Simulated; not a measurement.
# C3H9NZn: a spread of methods and bases, part 2 of 2

Gaussian basis; the settings change from run to run. The steps go on from the part before.

### Step 9. SPW92/def2-TZVP

Options: unrestricted orbitals, the search for lower states set to light.

Contents of in.yaml:

```yaml
crystal:
  periodic: [false, false, false]
  atoms:
    - {symbol: C, position_ang: [-1.422960, 2.348958, 1.253610]}
    - {symbol: Zn, position_ang: [-0.516010, 0.848931, 0.453905]}
    - {symbol: N, position_ang: [0.343390, -0.564596, -0.301967]}
    - {symbol: C, position_ang: [0.273718, -0.893294, -1.697957]}
    - {symbol: C, position_ang: [1.165881, -1.485443, 0.431081]}
    - {symbol: H, position_ang: [-0.755002, 2.893746, 1.924584]}
    - {symbol: H, position_ang: [-2.293271, 2.022574, 1.826756]}
    - {symbol: H, position_ang: [-1.765063, 3.044014, 0.483099]}
    - {symbol: H, position_ang: [-0.148874, -1.898236, -1.866876]}
    - {symbol: H, position_ang: [-0.353060, -0.183606, -2.245494]}
    - {symbol: H, position_ang: [1.268055, -0.884826, -2.175653]}
    - {symbol: H, position_ang: [0.787577, -2.519846, 0.368272]}
    - {symbol: H, position_ang: [2.202669, -1.505200, 0.054703]}
    - {symbol: H, position_ang: [1.212949, -1.223166, 1.491916]}
basis:
  gaussian: {orbitals: def2-TZVP}
magnetization: {spin_polarized: true, initial_magnetization: 0}
hamiltonian: {xc: {name: SPW92}}
scf: {lower_state_search: light}
output: {forces: true}
```

Launch:

```console
$ dft run in.yaml --threads 2 --pin off --events-out ev --progress --plain --max-ram 32768MiB --backend cpu
```

Output:

```text
Functional definition: SPW92
  name "SPW92"
  cite "Dirac, Proc. Camb. Phil. Soc. 26, 376 (1930) doi:10.1017/S0305004100016108"
  cite "Slater, Phys. Rev. 81, 385 (1951) doi:10.1103/PhysRev.81.385"
  cite "Perdew & Wang, Phys. Rev. B 45, 13244 (1992) doi:10.1103/PhysRevB.45.13244"
  exchange = slater_x
  correlation = pw_c
1551 factors; their error is unknown
mean field evaluation 1: about -53016.3377 eV, gradient 9.2e1 eV
mean field evaluation 2: about -52875.9357 eV, gradient 2.1e2 eV
mean field evaluation 4: about -53043.6974 eV, gradient 2.9e1 eV
mean field evaluation 8: about -53047.2918 eV, gradient 1.3e-1 eV
mean field evaluation 16: about -53047.2514 eV, gradient 4.6e-3 eV
mean field -53047.25139653 eV, -1949.4505321039 hartree, gradient 2.4e-5 eV, S^2 0.000000; 0 other end points of the search recorded, 0 dependent functions left out
the calculation of the forces begins
reference -53047.25144758 eV, -1949.4505339800 hartree; 32, 32 occupied and 194, 194 virtual orbitals, 1551 factors
Total energy: -53047.25144758 eV, -1949.4505339800 hartree
Atom 0 at    -1.422960     2.348958     1.253610 Å, force     0.329453    -0.561618    -0.281637 eV/Å
Atom 1 at    -0.516010     0.848931     0.453905 Å, force     0.011198    -0.010600    -0.010653 eV/Å
Atom 2 at     0.343390    -0.564596    -0.301967 Å, force    -0.092641     0.156921     0.084102 eV/Å
Atom 3 at     0.273718    -0.893294    -1.697957 Å, force    -0.019319     0.194034     0.558099 eV/Å
Atom 4 at     1.165881    -1.485443     0.431081 Å, force    -0.351667     0.411908    -0.234225 eV/Å
Atom 5 at    -0.755002     2.893746     1.924584 Å, force     0.211477     0.105070     0.153505 eV/Å
Atom 6 at    -2.293271     2.022574     1.826756 Å, force    -0.211172    -0.133385     0.129273 eV/Å
Atom 7 at    -1.765063     3.044014     0.483099 Å, force    -0.062653     0.143834    -0.235787 eV/Å
Atom 8 at    -0.148874    -1.898236    -1.866876 Å, force    -0.112971    -0.298544    -0.014983 eV/Å
Atom 9 at    -0.353060    -0.183606    -2.245494 Å, force    -0.172083     0.196346    -0.142189 eV/Å
Atom 10 at     1.268055    -0.884826    -2.175653 Å, force     0.301880    -0.000841    -0.103927 eV/Å
Atom 11 at     0.787577    -2.519846     0.368272 Å, force    -0.125814    -0.289528    -0.047825 eV/Å
Atom 12 at     2.202669    -1.505200     0.054703 Å, force     0.286389     0.009369    -0.140532 eV/Å
Atom 13 at     1.212949    -1.223166     1.491916 Å, force     0.007923     0.077035     0.286780 eV/Å
Dipole moment:    -0.035546     0.058454     0.030248 e Å
```

Run time: 6.5 s. Hardware: 2 threads, shared host.

Largest force 0.709 eV/Å, dipole 0.36 D, ⟨S²⟩ 0.000.

### Step 10. RPBE/x2c-TZVPPall

This run has charge +1, multiplicity 2, D4 dispersion, high accuracy.

in.yaml: that of step 9 with these lines changed.

```diff
@@ -18,6 +18,7 @@
 basis:
-  gaussian: {orbitals: def2-TZVP}
-magnetization: {spin_polarized: true, initial_magnetization: 0}
-hamiltonian: {xc: {name: SPW92}}
-scf: {lower_state_search: light}
+  gaussian: {orbitals: x2c-TZVPPall}
+total_charge: 1
+magnetization: {spin_polarized: true, initial_magnetization: 1}
+hamiltonian: {xc: {name: RPBE}, dispersion: d4}
+accuracy: high
 output: {forces: true}
```

Launched as before.

Output:

```text
Functional definition: RPBE
  name "RPBE"
  cite "Hammer, Hansen & Nørskov, Phys. Rev. B 59, 7413 (1999) doi:10.1103/PhysRevB.59.7413"
  cite "Perdew, Burke & Ernzerhof, Phys. Rev. Lett. 77, 3865 (1996) doi:10.1103/PhysRevLett.77.3865"
  parameter kappa = 0.804
  parameter beta = 0.06672455060314922
  exchange = rpbe_x(kappa = kappa, mu = beta*pi^2/3)
  correlation = pbe_c(beta = beta)
5676 factors; integrals over basis functions are off by at most 1.4e-7 eV
mean field evaluation 1: about -53553.9784 eV, gradient 1.3e2 eV
mean field evaluation 2: about -53252.2957 eV, gradient 3.0e2 eV
mean field evaluation 4: about -53566.5867 eV, gradient 9.3e1 eV
mean field evaluation 8: about -53612.8051 eV, gradient 1.7e0 eV
mean field evaluation 16: about -53612.8153 eV, gradient 2.2e-3 eV
mean field evaluation 32: about -53611.1350 eV, gradient 4.3e0 eV
mean field -53612.81533239 eV, -1970.2346233941 hartree, gradient 6.7e-8 eV, S^2 0.753593; 1 other end points of the search recorded, 0 dependent functions left out
the calculation of the forces begins
reference -53612.81533721 eV, -1970.2346235709 hartree; 32, 31 occupied and 282, 283 virtual orbitals, 5676 factors
Total energy: -53613.64668281 eV, -1970.2651749584 hartree
Relativity: scalar
Atom 0 at    -1.422960     2.348958     1.253610 Å, force     0.084033    -0.084238    -0.105063 eV/Å
Atom 1 at    -0.516010     0.848931     0.453905 Å, force    -1.087352     1.789811     0.965451 eV/Å
Atom 2 at     0.343390    -0.564596    -0.301967 Å, force     1.138093    -1.896040    -1.005917 eV/Å
Atom 3 at     0.273718    -0.893294    -1.697957 Å, force    -0.493824     0.457072    -0.808662 eV/Å
Atom 4 at     1.165881    -1.485443     0.431081 Å, force     0.270304    -0.052734     1.014644 eV/Å
Atom 5 at    -0.755002     2.893746     1.924584 Å, force     0.230295    -0.001124     0.115564 eV/Å
Atom 6 at    -2.293271     2.022574     1.826756 Å, force    -0.138990    -0.207439     0.087483 eV/Å
Atom 7 at    -1.765063     3.044014     0.483099 Å, force    -0.019662     0.041480    -0.243230 eV/Å
Atom 8 at    -0.148874    -1.898236    -1.866876 Å, force     0.074001    -0.161255     0.191401 eV/Å
Atom 9 at    -0.353060    -0.183606    -2.245494 Å, force    -0.094803     0.125599    -0.011232 eV/Å
Atom 10 at     1.268055    -0.884826    -2.175653 Å, force     0.178762    -0.087183     0.167172 eV/Å
Atom 11 at     0.787577    -2.519846     0.368272 Å, force    -0.103892    -0.042665    -0.234981 eV/Å
Atom 12 at     2.202669    -1.505200     0.054703 Å, force     0.000205     0.031114    -0.258051 eV/Å
Atom 13 at     1.212949    -1.223166     1.491916 Å, force    -0.037169     0.087602     0.125418 eV/Å
Dipole moment:     0.403596    -0.667377    -0.355985 e Å
```

Run time: 79 s. Hardware: 2 threads, shared host; peak memory 3 GiB.

Largest force 2.429 eV/Å, ⟨S²⟩ 0.754.

### Step 11. All runs side by side

| level | charge | multiplicity | geometry | functions | energy (eV) | time |
| --- | --- | --- | --- | --- | --- | --- |
| SPW92/def2-TZVP | 1 | 2 | shaken, point charge | 226 | -53033.735 | 47 s |
| BHLYP/def2-mTZVP | 0 | 1 | relaxed | 136 | -53164.274 | 3.6 s |
| PBE0-DH/aug-cc-pVDZ | 0 | 1 | relaxed | 232 | -53515.311 | 1.7 min |
| r2SCAN/cc-pVTZ-DK | 0 | 1 | relaxed | 314 | -53617.624 | 14 s |
| wB97X/def2-SVP | 0 | 1 | shaken | 132 | -53156.217 | 11 s |
| PBEsol/x2c-TZVPPall | 1 | 2 | relaxed | 314 | -53540.986 | 15 s |
| B3LYP/6-31G* | 1 | 2 | relaxed | 114 | -53152.981 | 7 s |
| SPW92/def2-TZVP | 0 | 1 | relaxed | 226 | -53047.251 | 6.5 s |
| RPBE/x2c-TZVPPall | 1 | 2 | relaxed | 314 | -53613.647 | 79 s |

### Step 12. What came out

The summary covers parts 1 to 2.

| quantity | value |
| --- | --- |
| runs | 9 |
| quickest | BHLYP/def2-mTZVP, 3.6 s |
| slowest | PBE0-DH/aug-cc-pVDZ, 1.7 min |
| spread of total energies, same state and geometry | 570.4 eV |
| dipole, same state and geometry | 0.36 to 0.42 D |

What this shows: PBE0-DH/aug-cc-pVDZ took 28 times as long as BHLYP/def2-mTZVP. The jobs differ in tasks and options as well as level. The totals spread over 570 eV; they can't be compared across methods or bases. At the PBE0-D4/def2-TZVP geometry and in the same state, runs without warnings or point charges leave forces up to 0.82 eV/Å (PBE0-DH/aug-cc-pVDZ), against 6.7 eV/Å where the atoms were moved.
